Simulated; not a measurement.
# Ga2Te2O: what a guessed cell relaxes into, part 2 of 3

The task: take a trial cell of Ga2Te2O to zero force and stress.

DFT PBE, scalar-relativistic, plane waves, PAW. The steps go on from the part before.

### 3 A loose first relaxation

input.yaml reads:

```yaml
crystal:
  lattice:
    - [3.98590618, 0.0, 0.0]
    - [-1.99295309, 3.45189601, 0.0]
    - [0.0, 0.0, 8.56596374]
  atoms:
    - { symbol: Ga, position: [0.33333333, 0.66666667, 0.0] }
    - { symbol: Ga, position: [0.66666667, 0.33333333, 0.0] }
    - { symbol: Te, position: [0.0, 0.0, 0.20769344] }
    - { symbol: Te, position: [0.0, 0.0, 0.79230656] }
    - { symbol: O, position: [0.66666667, 0.33333333, 0.5] }
basis:
  ecutwfc: 420
kpoints:
  mp_grid: { grid: [6, 6, 2] }
hamiltonian:
  xc: pbe
scf:
  occupations: { method: gaussian, width: 0.1 }
  lower_state_search: "off"
output:
  forces: true
  stress: true
  eigenvalues: true
relax:
  adjacent_minimum: "off"
  f_tol: 0.04
  max_steps: 70
  cell: { stress_tol: 0.4 }
```

Launch:

```console
$ dft run input.yaml --threads 1 --pin off --max-ram 2560MiB --backend cpu --events-out ev --progress --plain --runs-dir out
```

Log:

```text
Warning: RAYON_NUM_THREADS=1 ignored (pool sized by the plan → 1); use --threads N
Engine: dft, aarch64-unknown-linux-gnu
Pseudopotentials: kind: paw
Pseudopotential: Ga, paw, valence charge 13, recommended cutoff 420 eV (normal), Ga.paw
Pseudopotential: Te, paw, valence charge 16, recommended cutoff 420 eV (normal), Te.paw
Pseudopotential: O, paw, valence charge 6, recommended cutoff 420 eV (normal), O.paw
Functional definition: PBE
  parameter kappa = 0.804
  parameter beta = 0.06672455060314922
  exchange = pbe_x(kappa = kappa, mu = beta*pi^2/3)
  correlation = pbe_c(beta = beta)
Crystal: 5 atoms, lattice volume = 117.859 Å³
Basis set: ecut = 420 eV, 2333 PW (Γ), exchange–correlation on 54×54×120 points (8 copies of the dense FFT grid, shifted against one another)
Bands: 39, of which v1, the nominal top of the filled ones, is band 32 counted from 1 (31 counted from 0)
Symmetry: 12 space group operations
Space group: P-6m2 (ITA 187), of the structure as read, at distance tolerance 4.9e-5 Å
k-points: 14 of 72 (time reversal used)
Non-local potential: Ga, projectors of the file, l = 0: 2, l = 1: 2, l = 2: 3, l = 3: 1
Non-local potential: Te, projectors of the file, l = 0: 2, l = 1: 2, l = 2: 2, l = 3: 2
Non-local potential: O, projectors of the file, l = 0: 2, l = 1: 2, l = 2: 1
PAW form: soft (Blöchl's): semilocal exchange-correlation on the pseudo side does not see the compensation charge
PAW one-centre angular grid: Ga, 590 points (default); XC on 64 Gauss nodes
PAW one-centre angular grid: Te, 590 points (default); XC on 64 Gauss nodes
PAW one-centre angular grid: O, 110 points (default); XC on 64 Gauss nodes
Initial density: superposition of atomic densities (neutral atoms: chi_scale 0, normalization atom), corrected by the library's trained network
Initial wavefunctions: pseudopotential atomic-orbital guess
Functional: x = pbe(κ = 0.804, μ = 0.2195149727645171), c = pbe(β = 0.06672455060314922)
SCF iter   1: F=—  HF=-22085.791782 eV  |F-HF|=—  |Δ(HF+E_count)|=         —  Δρ=1.90e-2  dr2=1.02e0  ethr=1.77e-3  ⟨swp⟩=7.6  Hψ=2414  notcnv=0
preconditioner: auto → LDOS  [metal: Δε(μ)=0.018 eV  Ē_g=13.320 eV  σ=0.100 eV  W_gap=0.10  n_scr=36 (ndim 8)  ℏωp=22.7 eV  f_vac=0.115  D(μ)=9.27/eV (n_scr^D=112)  β→1.0]
SCF iter   2: F=—  HF=-22085.764351 eV  |F-HF|=—  |Δ(HF+E_count)|=   2.74e-2  Δρ=7.13e-3  dr2=5.85e-2  ethr=1.59e-3  ⟨swp⟩=1.0  Hψ=658  notcnv=0  defer=1
SCF iter   3: F=—  HF=-22085.761725 eV  |F-HF|=—  |Δ(HF+E_count)|=   2.63e-3  Δρ=4.53e-3  dr2=1.09e-2  ethr=9.14e-5  ⟨swp⟩=1.4  Hψ=541  notcnv=0  defer=4
SCF iter   4: F=—  HF=-22085.760257 eV  |F-HF|=—  |Δ(HF+E_count)|=   1.47e-3  Δρ=9.96e-4  dr2=1.08e-3  ethr=1.71e-5  ⟨swp⟩=1.3  Hψ=546  notcnv=0  defer=4
SCF iter   5: F=—  HF=-22085.760126 eV  |F-HF|=—  |Δ(HF+E_count)|=   1.31e-4  Δρ=3.47e-4  dr2=3.89e-4  ethr=1.69e-6  ⟨swp⟩=1.9  Hψ=558  notcnv=0  defer=4
SCF iter   6: F=—  HF=-22085.760046 eV  |F-HF|=—  |Δ(HF+E_count)|=   7.97e-5  Δρ=1.07e-4  dr2=1.79e-5  ethr=6.08e-7  ⟨swp⟩=2.0  Hψ=629  notcnv=0  defer=4
SCF iter   7: F=—  HF=-22085.760056 eV  |F-HF|=—  |Δ(HF+E_count)|=   1.01e-5  Δρ=4.20e-5  dr2=2.48e-6  ethr=2.80e-8  ⟨swp⟩=2.0  Hψ=985  notcnv=0  defer=4
SCF iter   8: F=—  HF=-22085.760056 eV  |F-HF|=—  |Δ(HF+E_count)|=   9.86e-8  Δρ=1.40e-5  dr2=2.08e-7  ethr=3.87e-9  ⟨swp⟩=2.0  Hψ=981  notcnv=0  defer=4
SCF iter   9: F=-22085.760056 eV  HF=-22085.760056 eV  |F-HF|=8.16e-8  |Δ(HF+E_count)|=   4.46e-8  Δρ=7.52e-6  dr2=8.64e-8  ethr=1.56e-10  ⟨swp⟩=10.1  Hψ=2393  notcnv=0
SCF 1 converged in 9 iterations: F = -22085.760056 eV  dr2 = 8.64e-8
relax step   1: F+E_penalty+E_count = -22085.76005628 eV  Δ(F+E_penalty+E_count) = +0.000e0 eV  max|allowed force component| = 3.202e0 eV/Å  Δτ_max = 0.0000 Å  P = +10.286 GPa  Ω = 117.859 Å³  (9 SCF iters, dr2 threshold 1.00e-7 eV, accepted)
Crystal: 5 atoms, lattice volume = 122.529 Å³
Basis set: ecut = 420 eV, 2381 PW (Γ), exchange–correlation on 54×54×120 points (8 copies of the dense FFT grid, shifted against one another)
Initial density: handed on by an earlier stage of this run
Initial wavefunctions: those handed on with the density
iter 1 solved again at ethr=1.40e-3 eV; its pass at ethr=3.10e-3 eV (dr2=8.93e-1 eV) is discarded
SCF iter   1: F=—  HF=-22087.131221 eV  |F-HF|=—  |Δ(HF+E_count)|=         —  Δρ=1.64e-2  dr2=8.88e-1  ethr=1.40e-3  ⟨swp⟩=1.1  Hψ=2727  notcnv=0
preconditioner: auto → LDOS  [metal: Δε(μ)=0.097 eV  Ē_g=12.851 eV  σ=0.100 eV  W_gap=0.46  n_scr=36 (ndim 8)  ℏωp=22.3 eV  f_vac=0.086  D(μ)=7.49/eV (n_scr^D=68)  β→1.0]
SCF iter   2: F=—  HF=-22087.085527 eV  |F-HF|=—  |Δ(HF+E_count)|=   4.57e-2  Δρ=8.64e-3  dr2=1.56e-1  ethr=1.39e-3  ⟨swp⟩=2.0  Hψ=625  notcnv=0
SCF iter   3: F=—  HF=-22087.084351 eV  |F-HF|=—  |Δ(HF+E_count)|=   1.18e-3  Δρ=6.62e-3  dr2=2.28e-2  ethr=2.43e-4  ⟨swp⟩=2.9  Hψ=992  notcnv=0  defer=3
SCF iter   4: F=—  HF=-22087.078256 eV  |F-HF|=—  |Δ(HF+E_count)|=   6.09e-3  Δρ=8.86e-4  dr2=4.43e-4  ethr=3.57e-5  ⟨swp⟩=2.7  Hψ=1146  notcnv=0  defer=3
SCF iter   5: F=—  HF=-22087.078164 eV  |F-HF|=—  |Δ(HF+E_count)|=   9.23e-5  Δρ=2.85e-4  dr2=1.16e-4  ethr=6.91e-7  ⟨swp⟩=2.0  Hψ=829  notcnv=0  defer=3
SCF iter   6: F=—  HF=-22087.078151 eV  |F-HF|=—  |Δ(HF+E_count)|=   1.33e-5  Δρ=1.19e-4  dr2=2.66e-5  ethr=1.82e-7  ⟨swp⟩=2.0  Hψ=814  notcnv=0  defer=3
SCF iter   7: F=—  HF=-22087.078153 eV  |F-HF|=—  |Δ(HF+E_count)|=   2.03e-6  Δρ=3.67e-5  dr2=2.65e-6  ethr=4.16e-8  ⟨swp⟩=1.0  Hψ=531  notcnv=0  defer=3
SCF iter   8: F=-22087.078153 eV  HF=-22087.078153 eV  |F-HF|=7.23e-8  |Δ(HF+E_count)|=   1.14e-7  Δρ=9.21e-6  dr2=1.32e-7  ethr=7.81e-10  ⟨swp⟩=9.2  Hψ=2402  notcnv=0
the search or the solves at the SCF's close seem to have found levels that the self-consistency loop had missed (the run counts 1). By its estimate they hold under 1e-12 electrons; where the run keeps them, the occupations were computed again with them
SCF 2 converged in 8 iterations: F = -22087.078153 eV  dr2 = 1.32e-7
relax step   2: F+E_penalty+E_count = -22087.07815275 eV  Δ(F+E_penalty+E_count) = -1.318e0 eV  max|allowed force component| = 1.957e0 eV/Å  Δτ_max = 0.1950 Å  P = +2.118 GPa  Ω = 122.529 Å³  energy of the carried Pulay correction = -3.921e-3 eV  (8 SCF iters, dr2 threshold 5.00e-7 eV, accepted)
Crystal: 5 atoms, lattice volume = 120.239 Å³
Basis set: ecut = 420 eV, 2319 PW (Γ), exchange–correlation on 54×54×120 points (8 copies of the dense FFT grid, shifted against one another)
iter 1 solved again at ethr=4.53e-4 eV; its pass at ethr=3.10e-3 eV (dr2=2.90e-1 eV) is discarded
SCF iter   1: F=—  HF=-22087.889340 eV  |F-HF|=—  |Δ(HF+E_count)|=         —  Δρ=8.87e-3  dr2=2.91e-1  ethr=4.53e-4  ⟨swp⟩=1.0  Hψ=3191  notcnv=0
preconditioner: auto → LDOS  [metal: Δε(μ)=0.030 eV  Ē_g=12.805 eV  σ=0.100 eV  W_gap=0.16  n_scr=36 (ndim 8)  ℏωp=22.5 eV  f_vac=0.056  D(μ)=6.73/eV (n_scr^D=68)  β→1.0]
SCF iter   2: F=—  HF=-22087.867578 eV  |F-HF|=—  |Δ(HF+E_count)|=   2.18e-2  Δρ=4.48e-3  dr2=1.07e-2  ethr=4.53e-4  ⟨swp⟩=2.0  Hψ=660  notcnv=0
SCF iter   3: F=—  HF=-22087.869526 eV  |F-HF|=—  |Δ(HF+E_count)|=   1.95e-3  Δρ=2.72e-3  dr2=1.44e-2  ethr=1.67e-5  ⟨swp⟩=2.0  Hψ=1001  notcnv=0
SCF iter   4: F=—  HF=-22087.868273 eV  |F-HF|=—  |Δ(HF+E_count)|=   1.25e-3  Δρ=6.25e-4  dr2=6.49e-4  ethr=1.67e-5  ⟨swp⟩=2.0  Hψ=869  notcnv=0
SCF iter   5: F=—  HF=-22087.868263 eV  |F-HF|=—  |Δ(HF+E_count)|=   1.03e-5  Δρ=2.62e-4  dr2=9.22e-5  ethr=1.01e-6  ⟨swp⟩=2.1  Hψ=1001  notcnv=0
SCF iter   6: F=—  HF=-22087.868229 eV  |F-HF|=—  |Δ(HF+E_count)|=   3.35e-5  Δρ=1.46e-4  dr2=3.28e-5  ethr=1.44e-7  ⟨swp⟩=2.0  Hψ=979  notcnv=0
SCF iter   7: F=—  HF=-22087.868226 eV  |F-HF|=—  |Δ(HF+E_count)|=   3.21e-6  Δρ=4.09e-5  dr2=2.35e-6  ethr=5.12e-8  ⟨swp⟩=2.0  Hψ=681  notcnv=0
SCF iter   8: F=-22087.868226 eV  HF=-22087.868226 eV  |F-HF|=8.97e-8  |Δ(HF+E_count)|=   5.75e-8  Δρ=1.32e-5  dr2=1.48e-7  ethr=7.81e-10  ⟨swp⟩=7.5  Hψ=2589  notcnv=0
SCF 3 converged in 8 iterations: F = -22087.868226 eV  dr2 = 1.48e-7
relax step   3: F+E_penalty+E_count = -22087.86822617 eV  Δ(F+E_penalty+E_count) = -7.901e-1 eV  max|allowed force component| = 1.329e0 eV/Å  Δτ_max = 0.1949 Å  P = -0.805 GPa  Ω = 120.239 Å³  energy of the carried Pulay correction = -2.018e-3 eV  (8 SCF iters, dr2 threshold 5.00e-7 eV, accepted)
[... 12 lines left out ...]
relax step   4: F+E_penalty+E_count = -22088.47864271 eV  Δ(F+E_penalty+E_count) = -6.104e-1 eV  max|allowed force component| = 9.710e-1 eV/Å  Δτ_max = 0.1983 Å  P = -1.264 GPa  Ω = 114.756 Å³  energy of the carried Pulay correction = +2.692e-3 eV  (7 SCF iters, dr2 threshold 5.00e-7 eV, accepted)
[... 13 lines left out ...]
relax step   5: F+E_penalty+E_count = -22088.94642974 eV  Δ(F+E_penalty+E_count) = -4.678e-1 eV  max|allowed force component| = 7.558e-1 eV/Å  Δτ_max = 0.1762 Å  P = +0.228 GPa  Ω = 109.090 Å³  energy of the carried Pulay correction = +7.797e-3 eV  (8 SCF iters, dr2 threshold 5.00e-7 eV, accepted)
[... 13 lines left out ...]
relax step   6: F+E_penalty+E_count = -22088.79994205 eV  Δ(F+E_penalty+E_count) = +1.465e-1 eV  max|allowed force component| = 2.548e0 eV/Å  Δτ_max = 0.1976 Å  P = +5.904 GPa  Ω = 104.871 Å³  energy of the carried Pulay correction = +1.177e-2 eV  (8 SCF iters, dr2 threshold 5.00e-7 eV, rejected (line search))
[... 15 lines left out ...]
relax step   7: F+E_penalty+E_count = -22089.05752451 eV  Δ(F+E_penalty+E_count) = -1.111e-1 eV  max|allowed force component| = 3.978e-1 eV/Å  Δτ_max = 0.0398 Å  P = +0.187 GPa  Ω = 108.941 Å³  energy of the carried Pulay correction = +7.935e-3 eV  (10 SCF iters, accepted)
[... 13 lines left out ...]
relax step   8: F+E_penalty+E_count = -22089.10137362 eV  Δ(F+E_penalty+E_count) = -4.385e-2 eV  max|allowed force component| = 2.565e-1 eV/Å  Δτ_max = 0.0352 Å  P = +0.692 GPa  Ω = 108.666 Å³  energy of the carried Pulay correction = +8.190e-3 eV  (8 SCF iters, dr2 threshold 5.00e-7 eV, accepted)
[... 12 lines left out ...]
relax step   9: F+E_penalty+E_count = -22089.10755539 eV  Δ(F+E_penalty+E_count) = -6.182e-3 eV  max|allowed force component| = 2.064e-2 eV/Å  Δτ_max = 0.0336 Å  P = -0.013 GPa  Ω = 109.543 Å³  energy of the carried Pulay correction = +7.380e-3 eV  (7 SCF iters, dr2 threshold 5.00e-7 eV, accepted)
Basis set: ecut = 420 eV, 2105 PW (Γ), exchange–correlation on 60×60×96 points (8 copies of the dense FFT grid, shifted against one another)
Initial wavefunctions: pseudopotential atomic-orbital guess (no wavefunctions were taken with the density)
iter 1 solved again at ethr=2.68e-7 eV; its pass at ethr=3.10e-3 eV (dr2=1.71e-4 eV) is discarded
SCF iter   1: F=—  HF=-22089.112916 eV  |F-HF|=—  |Δ(HF+E_count)|=         —  Δρ=9.07e-4  dr2=9.14e-5  ethr=2.68e-7  ⟨swp⟩=3.0  Hψ=3724  notcnv=0
preconditioner: auto → LDOS  [metal: Δε(μ)=0.056 eV  Ē_g=12.965 eV  σ=0.100 eV  W_gap=0.31  n_scr=34 (ndim 8)  ℏωp=23.5 eV  f_vac=0.033  D(μ)=5.07/eV (n_scr^D=36)  β→1.0]
SCF iter   2: F=—  HF=-22089.117617 eV  |F-HF|=—  |Δ(HF+E_count)|=   4.70e-3  Δρ=1.84e-4  dr2=2.10e-5  ethr=1.43e-7  ⟨swp⟩=2.0  Hψ=856  notcnv=0
SCF iter   3: F=—  HF=-22089.117616 eV  |F-HF|=—  |Δ(HF+E_count)|=   1.36e-6  Δρ=6.83e-5  dr2=3.60e-6  ethr=3.28e-8  ⟨swp⟩=2.0  Hψ=850  notcnv=0
SCF iter   4: F=—  HF=-22089.117617 eV  |F-HF|=—  |Δ(HF+E_count)|=   1.34e-6  Δρ=2.57e-5  dr2=2.99e-7  ethr=5.63e-9  ⟨swp⟩=2.0  Hψ=796  notcnv=0
SCF iter   5: F=—  HF=-22089.117619 eV  |F-HF|=—  |Δ(HF+E_count)|=   1.69e-6  Δρ=1.02e-5  dr2=1.35e-7  ethr=4.67e-10  ⟨swp⟩=2.0  Hψ=790  notcnv=0
SCF iter   6: F=—  HF=-22089.117619 eV  |F-HF|=—  |Δ(HF+E_count)|=   8.56e-8  Δρ=2.46e-6  dr2=1.08e-8  ethr=2.11e-10  ⟨swp⟩=1.6  Hψ=563  notcnv=0
SCF iter   7: F=-22089.117619 eV  HF=-22089.117619 eV  |F-HF|=5.68e-10  |Δ(HF+E_count)|=  1.24e-10  Δρ=7.83e-7  dr2=8.94e-10  ethr=5.00e-12  ⟨swp⟩=5.6  Hψ=1937  notcnv=0
SCF 10 converged in 7 iterations: F = -22089.117619 eV  dr2 = 8.94e-10
relax step  10: F+E_penalty+E_count = -22089.11761898 eV  Δ(F+E_penalty+E_count) = -1.006e-2 eV  max|allowed force component| = 2.175e-2 eV/Å  Δτ_max = 0.0000 Å  P = +0.106 GPa  Ω = 109.543 Å³  stress off target by 1.68e-1 GPa  SCF on the basis re-selected at this cell (its energy is not comparable with the rows above)  (7 SCF iters)
basis re-selected at this cell: Δ(F+E_penalty+E_count) = -1.006e-2 eV, ΔP = +0.119 GPa vs the last step (what re-selecting the basis moved, of the pressure what is left beyond the Pulay correction that the steps carried, after the strain that the cell walked since its last selection, with what the two solves' SCF thresholds leave and, on support functions, any second-order correction that the steps lacked; it is no measure of the basis error at this ecutwfc). The dense FFT grid was sized anew with the basis: this SCF ran on 30×30×48 points, the steps before it on 27×27×60, so part of this shift can come from that change (see relax.cell in the input reference). This SCF's stress stands 1.68e-1 GPa from its target on what of the cell is left free (relax.cell.stress_tol is 4.00e-1 GPa) and its largest allowed force component is 2.18e-2 eV/Å (relax.f_tol is 4.00e-2 eV/Å): within both
SCF converged after 7 iterations
Free energy (F): -22089.117619 eV
Harris-Foulkes:  -22089.117619 eV  (|F-HF|=5.68e-10)
Internal energy: -22089.092224 eV  (E = F + TS)
E sigma→0 (E₀):  -22089.104921 eV
Entropy (-TS):   -0.025395 eV (-5.079 meV/atom)
Fermi energy:    9.105494 eV
--- Per-component energies (eV) ---
  E_band       = -603.983715
  E_kinetic    = 759.451785
  E_local      = -6611.059077  (includes V_loc(G=0)·N_el)
  E_nonlocal   = 271.649571
  E_hartree    = 3497.873030
  E_xc         = -459.147850
  E_vxc        = -416.007228  (∫ρ·V_xc dr)
  E_paw        = -13451.497072  (= ΣΔE_a)
  E_vpaw       = -1603.766227  (= ΣTr[D̂ρ^β])
  E_aug_tail   = 0.001693  (compensation charges beyond the density's cutoff)
  E_ewald      = -6096.364303
  E_smearing   = -0.025395  (= −TS)
  E_closure    = -0.000000  (closes the sum)
  Σ components = -22089.117619   (vs F -22089.117619, Δ=0.00e0)
--- Forces (eV/Å), atoms counted from 1 ---
  atom   1  Ga    -0.00000000    -0.00000000     0.00000000
  atom   2  Ga     0.00000000     0.00000000     0.00000000
  atom   3  Te     0.00000000    -0.00000000     0.02175221
  atom   4  Te     0.00000000    -0.00000000    -0.02175221
  atom   5  O      0.00000000    -0.00000000     0.00000000
  max |Σ_I F_I| component: 1.06e-16 eV/Å
--- Stress (GPa, compression-positive) ---
        0.168274       0.000000       0.000000
        0.000000       0.168274       0.000000
        0.000000       0.000000      -0.019977
  P = ⅓ Tr σ = 0.1055 GPa (1.055 kbar)
--- Band table (eV; the first three rows and the last of 14) ---
  k-point 0: bands = ["-28.4476", "-28.3674", "-28.3674", "-28.3280", "-28.3280", "-28.3126", "-28.2886", "-28.2886", "-28.2847", "-28.2847", "-7.5221", "-6.2319", "-6.1313", "-6.1313", "-6.1060", "-6.1060", "-5.9470", "-5.9470", "-5.8600", "-5.8600", "-5.8192", "-3.2991", "-1.7443", "0.3578", "6.2986", "6.2986", "7.0891", "7.3488", "8.5205", "8.5205", "8.7001", "9.1298", "9.1298", "9.3985", "9.3985", "10.3773", "13.1315", "13.2850", "13.5669"]
  k-point 1: bands = ["-28.4467", "-28.3672", "-28.3672", "-28.3283", "-28.3283", "-28.3136", "-28.2886", "-28.2886", "-28.2847", "-28.2847", "-7.5124", "-6.2321", "-6.1313", "-6.1313", "-6.1060", "-6.1060", "-5.9469", "-5.9469", "-5.8601", "-5.8601", "-5.8195", "-2.9044", "-2.6835", "1.8131", "4.6200", "6.3894", "6.3894", "7.4137", "8.4498", "8.4498", "8.9369", "8.9369", "9.3238", "9.3238", "10.3889", "11.2995", "11.3396", "14.5797", "14.5797"]
  k-point 2: bands = ["-28.4474", "-28.3676", "-28.3675", "-28.3281", "-28.3281", "-28.3124", "-28.2886", "-28.2882", "-28.2847", "-28.2843", "-7.4588", "-6.2382", "-6.1945", "-6.1778", "-6.1152", "-6.0991", "-5.8939", "-5.8777", "-5.8696", "-5.8518", "-5.8110", "-3.2319", "-1.5797", "0.3983", "5.7386", "5.9549", "6.5475", "6.8640", "7.6068", "7.8440", "8.1232", "8.9262", "8.9276", "9.9973", "10.0809", "12.1851", "13.1940", "13.7182", "14.0715"]
  k-point 13: bands = ["-28.4459", "-28.3678", "-28.3677", "-28.3286", "-28.3286", "-28.3127", "-28.2878", "-28.2876", "-28.2839", "-28.2839", "-7.2195", "-6.4022", "-6.2077", "-6.2014", "-6.1806", "-6.0061", "-5.9792", "-5.8405", "-5.8296", "-5.8168", "-5.6271", "-2.8452", "-1.3753", "2.0880", "2.1504", "4.4653", "5.2784", "6.2085", "6.2092", "6.5810", "8.3663", "8.4692", "8.9024", "10.4879", "12.1627", "12.5832", "13.0315", "14.5420", "15.0502"]
--- Relaxed structure (9 steps of the walk, 8 accepted, 1 SCFs on fresh bases) ---
  F+E_penalty+E_count = -22089.11761898 eV   max|allowed force component| = 2.175e-2 eV/Å   (the final SCF, on the basis selected at the relaxed cell)
  cell:  # Å, volume = 109.5426 Å³
    - [4.25164244319061, 1.0438128271913125e-33, 0.0]
    - [-2.125821221595305, 3.6820303636112057, 0.0]
    - [0.0, 0.0, 6.997436743696492]
  atoms:
    - { symbol: Ga, position: [0.33333333333333326, 0.6666666666666667, 0.0] }
    - { symbol: Ga, position: [0.6666666666666666, 0.3333333333333333, 0.0] }
    - { symbol: Te, position: [-5.181040782962698e-17, 1.4802973709920956e-17, 0.3017650025547999] }
    - { symbol: Te, position: [-5.181040782962698e-17, 1.4802973709920956e-17, 0.6982349974452002] }
    - { symbol: O, position: [0.6666666666666666, 0.3333333333333333, 0.49999999999999994] }
```

Wall time 80 s (1 thread of Arm Neoverse V1, shared host); peak memory 0.37 GiB.

Step by step:

| step | E - E(step 1) (eV/cell) | largest force component (eV/Å) | pressure (GPa) | volume (Å³) |
| --- | --- | --- | --- | --- |
| 1 | 0.0000 | 3.2020 | 10.29 | 117.86 |
| 2 | -1.3181 | 1.9572 | 2.12 | 122.53 |
| 3 | -2.1082 | 1.3289 | -0.80 | 120.24 |
| 4 | -2.7186 | 0.9710 | -1.26 | 114.76 |
| 5 | -3.1864 | 0.7558 | 0.23 | 109.09 |
| 6 | -3.0399 | 2.5477 | 5.90 | 104.87 |
| 7 | -3.2975 | 0.3978 | 0.19 | 108.94 |
| 8 | -3.3413 | 0.2565 | 0.69 | 108.67 |
| 9 | -3.3475 | 0.0206 | -0.01 | 109.54 |
| 10 | -3.3576 | 0.0218 | 0.11 | 109.54 |

Step 1 is the start. Step 10 repeats the geometry before it on a plane-wave basis chosen anew for that cell, so its energy need not be comparable with the rows above. Step 6 was tried and not accepted.

|  | before | after | change |
| --- | --- | --- | --- |
| a (Å) | 3.986 | 4.252 | +6.7 % |
| b (Å) | 3.986 | 4.252 | +6.7 % |
| c (Å) | 8.566 | 6.997 | -18.3 % |
| volume (Å³/atom) | 23.57 | 21.91 | -7.1 % |
| shortest distance (Å) | 2.301 | 2.455 | +6.7 % |
| space group (0.01 Å) | P-6m2 | P-6m2 | same |

The run keeps the 12 symmetry operations of the start, so it could not have lowered the symmetry.

### 4 Another rough relaxation

The end of the coarse run is made exact in the group found at a tolerance of 0.06 Å and reduced to its primitive cell.

input.yaml reads:

```yaml
crystal:
  lattice:
    - [4.2516424432, 0.0, 0.0]
    - [-2.1258212216, 3.6820303636, 0.0]
    - [0.0, 0.0, 6.9974367437]
  atoms:
    - { symbol: Ga, position: [0.3333333333, 0.6666666667, 0.0] }
    - { symbol: Ga, position: [0.6666666667, 0.3333333333, 0.0] }
    - { symbol: Te, position: [0.0, 0.0, 0.3017650026] }
    - { symbol: Te, position: [0.0, 0.0, 0.6982349974] }
    - { symbol: O, position: [0.6666666667, 0.3333333333, 0.5] }
basis:
  ecutwfc: 420
kpoints:
  mp_grid: { grid: [6, 6, 4] }
hamiltonian:
  xc: pbe
scf:
  occupations: { method: gaussian, width: 0.1 }
  lower_state_search: "off"
output:
  forces: true
  stress: true
  eigenvalues: true
relax:
  adjacent_minimum: "off"
  f_tol: 0.04
  max_steps: 70
  cell: { stress_tol: 0.4 }
```

Launch:

```console
$ dft run input.yaml --threads 1 --pin off --max-ram 2560MiB --backend cpu --events-out ev --progress --plain --runs-dir out
```

Log (excerpt; [...] marks lines left out):

```text
Warning: RAYON_NUM_THREADS=1 ignored (pool sized by the plan → 1); use --threads N
[...]
Pseudopotentials: kind: paw
Pseudopotential: Ga, paw, valence charge 13, recommended cutoff 420 eV (normal), Ga.paw
Pseudopotential: Te, paw, valence charge 16, recommended cutoff 420 eV (normal), Te.paw
Pseudopotential: O, paw, valence charge 6, recommended cutoff 420 eV (normal), O.paw
Functional definition: PBE
[...]
Crystal: 5 atoms, lattice volume = 109.543 Å³
[...]
    - [4.251642443188835, 0.0, 0.0]
    - [-2.1258212215944177, 3.6820303636096687, 0.0]
    - [0.0, 0.0, 6.9974367437]
  atoms:
    - { symbol: Ga, position: [0.3333333333333333, 0.6666666666666667, 0.0] }
    - { symbol: Ga, position: [0.6666666666666666, 0.3333333333333333, 0.0] }
    - { symbol: Te, position: [-3.3306690739077814e-17, -1.4802973661453342e-17, 0.3017650026] }
    - { symbol: Te, position: [-3.3306690739077814e-17, -1.4802973661453342e-17, 0.6982349974000001] }
    - { symbol: O, position: [0.6666666666666666, 0.3333333333333333, 0.5] }
```

Wall time 20 s (1 thread of Arm Neoverse V1, shared host); peak memory 0.38 GiB.

Relaxation path:

```csv
step,E - E(step 1) (eV/cell),largest force component (eV/Å),pressure (GPa),volume (Å³)
1,0.0000,0.0125,0.20,109.54
2,0.0000,0.0125,0.20,109.54
```

Step 1 is the start. Step 2 repeats the geometry before it on a plane-wave basis chosen anew for that cell, so its energy need not be comparable with the rows above.

|  | before | after | change |
| --- | --- | --- | --- |
| a (Å) | 4.252 | 4.252 | 0.0 % |
| b (Å) | 4.252 | 4.252 | 0.0 % |
| c (Å) | 6.997 | 6.997 | 0.0 % |
| volume (Å³/atom) | 21.91 | 21.91 | 0.0 % |
| shortest distance (Å) | 2.455 | 2.455 | 0.0 % |
| space group (0.01 Å) | P-6m2 | P-6m2 | same |

Forces and stress were held to the start's 12 operations: a distortion of lower symmetry was not tested.

(Part 2 of 3 ends here.)
